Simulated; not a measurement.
**Cu: an energy map of one atom**

This session takes Cu and sets out to map the energy of atom 1 (Cu) over a plane.

Program: an electronic-structure code. Level of theory: DFT r2SCAN, scalar-relativistic, plane waves, PAW. These are calculated values, not measurements.

## Step 1: The structure to begin with

It takes space group P6_3/mmc (No. 194, hexagonal). The conventional cell has a = 2.534 Å, b = 2.534 Å, c = 4.113 Å, α = 90.00°, β = 90.00°, γ = 120.00°. Cu (site symmetry -6m2) has 12 Cu at 2.52 to 2.53 Å as nearest neighbours.

Coordinates:

```xyz
2
Lattice="2.5341 0.0000 0.0000 -1.2670 2.1946 0.0000 0.0000 0.0000 4.1126" Properties=species:S:1:pos:R:3 pbc="T T T"
Cu    0.0000    1.4631    1.0281
Cu    1.2670    0.7315    3.0844
```

It goes back to an entry of the Materials Project, which need not be the stable form.

The cell is taken as given, not relaxed at this level.

## Step 2: The reference cell

Reference values: F = -13262.4601 eV; pressure 0.22 GPa; largest force 0.000 eV/Å; gap on the mesh none (metal). It was computed beforehand with the settings of the runs below.

## Step 3: The scan: an energy map of one atom

Atom 1 (Cu) is moved by p along (0.000, 1.000, 0.000) and q along (0.000, 0.000, 1.000) (Å), all else fixed; its images in the other cells move with it. Points alike by symmetry are run once.

## Step 4: p = -0.300, q = -0.300

Contents of input.yaml:

```yaml
crystal:
  lattice:
    - [2.5340966698, 0.0, 0.0]
    - [-1.2670483349, 2.1945920917, 0.0]
    - [0.0, 0.0, 4.112571]
  atoms:
    - { symbol: Cu, position: [0.2649835017, 0.5299670034, 0.1770529311] }
    - { symbol: Cu, position: [0.6666666667, 0.3333333333, 0.75] }
basis:
  ecutwfc: 500
kpoints:
  mp_grid: { grid: [24, 24, 12] }
hamiltonian:
  xc: r2scan
scf:
  occupations: { method: gaussian, width: 0.15 }
output:
  forces: true
  stress: true
  eigenvalues: true
```

Launch:

```
$ dft run input.yaml --threads 1 --pin off --max-ram 2560MiB --backend cpu --events-out ev --progress --plain --runs-dir out
```

Output, shortened:

```text
Warning: RAYON_NUM_THREADS=1 ignored (pool sized by the plan → 1); use --threads N
[...]
Pseudopotentials: kind: paw
Pseudopotential: Cu, paw, valence charge 19, recommended cutoff 500 eV (meta_gga), Cu.paw
Functional definition: r2SCAN
[...]
Crystal: 2 atoms, lattice volume = 22.871 Å³
Basis set: ecut = 500 eV, 579 PW (Γ), exchange–correlation on 80×80×120 points (64 copies of the dense FFT grid, shifted against one another)
Bands: 23, of which v1, the nominal top of the filled ones, is band 19 counted from 1 (18 counted from 0)
Symmetry: 4 space group operations
Space group: C2/m (ITA 12), of the structure as read, at distance tolerance 2.8e-5 Å
k-points: 1814 of 6912
[...]
SCF iter   1: F=—  HF=-13262.020738 eV  |F-HF|=—  |Δ(HF+E_count)|=         —  Δρ=4.06e-2  dr2=2.10e-1  dr2_τ=2.85e-3  ethr=1.77e-3  ⟨swp⟩=4.9  Hψ=153243  notcnv=0
[...]
SCF iter   7: F=-13261.984894 eV  HF=-13261.984894 eV  |F-HF|=3.80e-8  |Δ(HF+E_count)|=   1.47e-6  Δρ=1.29e-5  dr2=1.42e-8  dr2_τ=9.22e-10  ethr=2.63e-10  ⟨swp⟩=6.8  Hψ=201344  notcnv=0
[...]
SCF converged after 7 iterations
Free energy (F): -13261.984894 eV
[...]
E sigma→0 (E₀):  -13261.981883 eV
Entropy (-TS):   -0.006021 eV (-3.010 meV/atom)
Fermi energy:    17.300161 eV
[...]
--- Forces (eV/Å), atoms counted from 1 ---
  atom   1  Cu     0.00000000     0.45354113     3.06857212
  atom   2  Cu     0.00000000    -0.45354113    -3.06857212
[...]
--- Stress (GPa, compression-positive) ---
       15.099244       0.000000       0.000000
        0.000000      -0.227888       4.640580
        0.000000       4.640583      21.978519
  P = ⅓ Tr σ = 12.2833 GPa (122.833 kbar)
--- Band table (eV; the first three rows and the last of 1814) ---
  k-point 0: bands = ["-99.3117", "-99.2718", "-55.2476", "-55.1186", "-55.0438", "-55.0391", "-55.0380", "-55.0307", "7.2294", "11.6228", "13.6586", "13.8533", "13.8576", "14.0552", "14.3621", "14.5780", "15.0377", "15.1321", "15.8180", "16.5391", "21.1619", "39.0505", "39.7089"]
[...]
```

It took 76 s on 1 thread of Intel Xeon at 2.70GHz, shared host; peak memory 1.2 GiB.

## Step 5: At p = -0.300, q = 0.000

input.yaml, as its differences from that of step 4:

```diff
@@ -6,3 +6,3 @@
   atoms:
-    - { symbol: Cu, position: [0.2649835017, 0.5299670034, 0.1770529311] }
+    - { symbol: Cu, position: [0.2649835017, 0.5299670034, 0.25] }
     - { symbol: Cu, position: [0.6666666667, 0.3333333333, 0.75] }
```

Launch:

```
$ dft run input.yaml --threads 1 --pin off --max-ram 2560MiB --backend cpu --events-out ev --progress --plain --runs-dir out
```

Output, shortened:

```text
[...]
SCF converged after 7 iterations
Free energy (F): -13262.412707 eV
[...]
E sigma→0 (E₀):  -13262.409492 eV
Entropy (-TS):   -0.006430 eV (-3.215 meV/atom)
Fermi energy:    17.256473 eV
[...]
--- Forces (eV/Å), atoms counted from 1 ---
  atom   1  Cu     0.00000000     0.24558265     0.00000000
  atom   2  Cu     0.00000000    -0.24558265     0.00000000
[...]
--- Stress (GPa, compression-positive) ---
        3.884229       0.000000       0.000000
        0.000000      -4.837944       0.000000
        0.000000       0.000000       4.403388
  P = ⅓ Tr σ = 1.1499 GPa (11.499 kbar)
--- Band table (eV; the first three rows and the last of 1099) ---
  k-point 0: bands = ["-99.2596", "-99.2411", "-55.1516", "-55.0523", "-55.0181", "-55.0114", "-55.0046", "-55.0029", "7.2790", "11.8413", "13.8027", "14.0235", "14.2346", "14.2946", "14.4096", "14.4271", "14.9863", "15.0679", "15.6865", "16.1482", "21.4974", "39.1536", "39.6600"]
[...]
```

Run time: 54 s. Hardware: 1 thread of Intel Xeon at 2.70GHz, shared host; peak memory 0.85 GiB.

## Step 6: Point p = 0.000, q = -0.300

input.yaml, as its differences from that of step 5:

```diff
@@ -6,3 +6,3 @@
   atoms:
-    - { symbol: Cu, position: [0.2649835017, 0.5299670034, 0.25] }
+    - { symbol: Cu, position: [0.3333333333, 0.6666666667, 0.1770529311] }
     - { symbol: Cu, position: [0.6666666667, 0.3333333333, 0.75] }
```

Launch:

```
$ dft run input.yaml --threads 1 --pin off --max-ram 2560MiB --backend cpu --events-out ev --progress --plain --runs-dir out
```

Output, shortened:

```text
Warning: RAYON_NUM_THREADS=1 ignored (pool sized by the plan → 1); use --threads N
[...]
[... 3 set-up lines as earlier in the session ...]
[...]
Crystal: 2 atoms, lattice volume = 22.871 Å³
Basis set: ecut = 500 eV, 579 PW (Γ), exchange–correlation on 80×80×120 points (64 copies of the dense FFT grid, shifted against one another)
Bands: 23, of which v1, the nominal top of the filled ones, is band 19 counted from 1 (18 counted from 0)
Symmetry: 12 space group operations
Space group: P-3m1 (ITA 164), of the structure as read, at distance tolerance 2.8e-5 Å
k-points: 667 of 6912
[...]
SCF iter   1: F=—  HF=-13262.108117 eV  |F-HF|=—  |Δ(HF+E_count)|=         —  Δρ=4.06e-2  dr2=2.10e-1  dr2_τ=2.63e-3  ethr=1.77e-3  ⟨swp⟩=4.9  Hψ=56053  notcnv=0
[...]
SCF iter   7: F=-13262.072163 eV  HF=-13262.072162 eV  |F-HF|=4.61e-8  |Δ(HF+E_count)|=   1.58e-6  Δρ=1.36e-5  dr2=1.50e-8  dr2_τ=7.80e-10  ethr=2.63e-10  ⟨swp⟩=6.8  Hψ=73529  notcnv=0
[...]
SCF converged after 7 iterations
Free energy (F): -13262.072163 eV
[...]
E sigma→0 (E₀):  -13262.069350 eV
Entropy (-TS):   -0.005624 eV (-2.812 meV/atom)
Fermi energy:    17.269467 eV
[...]
--- Forces (eV/Å), atoms counted from 1 ---
  atom   1  Cu    -0.00000000     0.00000000     2.77425381
  atom   2  Cu    -0.00000000    -0.00000000    -2.77425381
[...]
--- Stress (GPa, compression-positive) ---
        7.440634      -0.000000      -0.000000
       -0.000000       7.440634       0.000000
       -0.000000       0.000000      17.388373
  P = ⅓ Tr σ = 10.7565 GPa (107.565 kbar)
--- Band table (eV; the first three rows and the last of 667) ---
  k-point 0: bands = ["-99.3016", "-99.2669", "-55.2159", "-55.0763", "-55.0763", "-55.0353", "-55.0353", "-55.0280", "7.2229", "11.6386", "13.9136", "13.9136", "13.9696", "13.9696", "14.0931", "14.7513", "14.7513", "15.5351", "15.5351", "16.5302", "21.1490", "39.4865", "40.2380"]
[...]
```

It took 37 s on 1 thread of Intel Xeon at 2.70GHz, shared host; peak memory 0.66 GiB.

## Step 7: At p = 0.300, q = -0.300

input.yaml, as its differences from that of step 6:

```diff
@@ -6,3 +6,3 @@
   atoms:
-    - { symbol: Cu, position: [0.3333333333, 0.6666666667, 0.1770529311] }
+    - { symbol: Cu, position: [0.401683165, 0.80336633, 0.1770529311] }
     - { symbol: Cu, position: [0.6666666667, 0.3333333333, 0.75] }
```

Launch:

```
$ dft run input.yaml --threads 1 --pin off --max-ram 2560MiB --backend cpu --events-out ev --progress --plain --runs-dir out
```

Output, shortened:

```text
Warning: RAYON_NUM_THREADS=1 ignored (pool sized by the plan → 1); use --threads N
[...]
[... 3 set-up lines as earlier in the session ...]
[...]
Crystal: 2 atoms, lattice volume = 22.871 Å³
Basis set: ecut = 500 eV, 579 PW (Γ), exchange–correlation on 80×80×120 points (64 copies of the dense FFT grid, shifted against one another)
Bands: 23, of which v1, the nominal top of the filled ones, is band 19 counted from 1 (18 counted from 0)
[... 2 set-up lines as earlier in the session ...]
k-points: 1814 of 6912
[...]
SCF iter   1: F=—  HF=-13261.951857 eV  |F-HF|=—  |Δ(HF+E_count)|=         —  Δρ=4.09e-2  dr2=2.13e-1  dr2_τ=3.07e-3  ethr=1.77e-3  ⟨swp⟩=4.8  Hψ=151941  notcnv=0
[...]
SCF iter   7: F=-13261.915457 eV  HF=-13261.915457 eV  |F-HF|=4.11e-8  |Δ(HF+E_count)|=   1.59e-6  Δρ=1.35e-5  dr2=1.50e-8  dr2_τ=1.15e-9  ethr=2.63e-10  ⟨swp⟩=6.5  Hψ=198390  notcnv=0
[...]
SCF converged after 7 iterations
Free energy (F): -13261.915457 eV
[...]
E sigma→0 (E₀):  -13261.912503 eV
Entropy (-TS):   -0.005908 eV (-2.954 meV/atom)
Fermi energy:    17.299882 eV
[...]
--- Forces (eV/Å), atoms counted from 1 ---
  atom   1  Cu     0.00000000    -1.13730836     3.31251537
  atom   2  Cu     0.00000000     1.13730836    -3.31251537
[...]
--- Stress (GPa, compression-positive) ---
        0.905739       0.000000       0.000000
        0.000000      13.602370     -11.393051
        0.000000     -11.393046      25.814227
  P = ⅓ Tr σ = 13.4408 GPa (134.408 kbar)
--- Band table (eV; the first three rows and the last of 1814) ---
  k-point 0: bands = ["-99.3172", "-99.2724", "-55.2856", "-55.0968", "-55.0536", "-55.0418", "-55.0387", "-55.0239", "7.2346", "11.6540", "13.5556", "13.9312", "13.9514", "13.9892", "14.2859", "14.5637", "15.0575", "15.1788", "15.7108", "16.5459", "21.1706", "38.9684", "40.8899"]
[...]
```

It took 93 s on 1 thread of Intel Xeon at 2.70GHz, shared host; peak memory 1.2 GiB.

## Step 8: Point p = 0.300, q = 0.000

input.yaml, as its differences from that of step 7:

```diff
@@ -6,3 +6,3 @@
   atoms:
-    - { symbol: Cu, position: [0.401683165, 0.80336633, 0.1770529311] }
+    - { symbol: Cu, position: [0.401683165, 0.80336633, 0.25] }
     - { symbol: Cu, position: [0.6666666667, 0.3333333333, 0.75] }
```

Launch:

```
$ dft run input.yaml --threads 1 --pin off --max-ram 2560MiB --backend cpu --events-out ev --progress --plain --runs-dir out
```

Output, shortened:

```text
[...]
SCF converged after 7 iterations
Free energy (F): -13262.376388 eV
[...]
E sigma→0 (E₀):  -13262.373399 eV
Entropy (-TS):   -0.005977 eV (-2.989 meV/atom)
Fermi energy:    17.254517 eV
[...]
--- Forces (eV/Å), atoms counted from 1 ---
  atom   1  Cu     0.00000000    -0.61020852     0.00000000
  atom   2  Cu     0.00000000     0.61020852     0.00000000
[...]
--- Stress (GPa, compression-positive) ---
       -4.150323       0.000000       0.000000
        0.000000       2.935293       0.000000
        0.000000       0.000000       6.737272
  P = ⅓ Tr σ = 1.8407 GPa (18.407 kbar)
--- Band table (eV; the first three rows and the last of 1099) ---
  k-point 0: bands = ["-99.2611", "-99.2409", "-55.1610", "-55.0500", "-55.0192", "-55.0096", "-55.0052", "-55.0031", "7.2828", "11.8756", "13.8329", "14.0830", "14.1851", "14.2329", "14.3702", "14.4886", "14.9602", "15.0791", "15.5899", "16.1577", "21.5065", "39.0408", "40.8330"]
[...]
```

Wall time 64 s (1 thread of Intel Xeon at 2.70GHz, shared host); peak memory 0.84 GiB.

## Step 9: At p = -0.300, q = -0.150

input.yaml, as its differences from that of step 8:

```diff
@@ -6,3 +6,3 @@
   atoms:
-    - { symbol: Cu, position: [0.401683165, 0.80336633, 0.25] }
+    - { symbol: Cu, position: [0.2649835017, 0.5299670034, 0.2135264656] }
     - { symbol: Cu, position: [0.6666666667, 0.3333333333, 0.75] }
```

Launch:

```
$ dft run input.yaml --threads 1 --pin off --max-ram 2560MiB --backend cpu --events-out ev --progress --plain --runs-dir out
```

Output, shortened:

```text
[...]
SCF converged after 7 iterations
Free energy (F): -13262.311831 eV
[...]
E sigma→0 (E₀):  -13262.308642 eV
Entropy (-TS):   -0.006377 eV (-3.189 meV/atom)
Fermi energy:    17.269141 eV
[...]
--- Forces (eV/Å), atoms counted from 1 ---
  atom   1  Cu     0.00000000     0.29403771     1.37175454
  atom   2  Cu     0.00000000    -0.29403771    -1.37175454
[...]
--- Stress (GPa, compression-positive) ---
        6.513207       0.000000       0.000000
        0.000000      -3.724702       2.068673
        0.000000       2.068677       8.823007
  P = ⅓ Tr σ = 3.8705 GPa (38.705 kbar)
--- Band table (eV; the first three rows and the last of 1814) ---
  k-point 0: bands = ["-99.2715", "-99.2482", "-55.1748", "-55.0674", "-55.0240", "-55.0166", "-55.0121", "-55.0104", "7.2660", "11.7879", "13.7716", "13.9827", "14.1557", "14.1912", "14.3939", "14.4956", "14.9993", "15.0835", "15.7192", "16.2458", "21.4099", "39.1274", "39.6724"]
[...]
```

Run time: 90 s. Hardware: 1 thread of Intel Xeon at 2.70GHz, shared host; peak memory 1.2 GiB.

(Continued in part 2 of 2.)
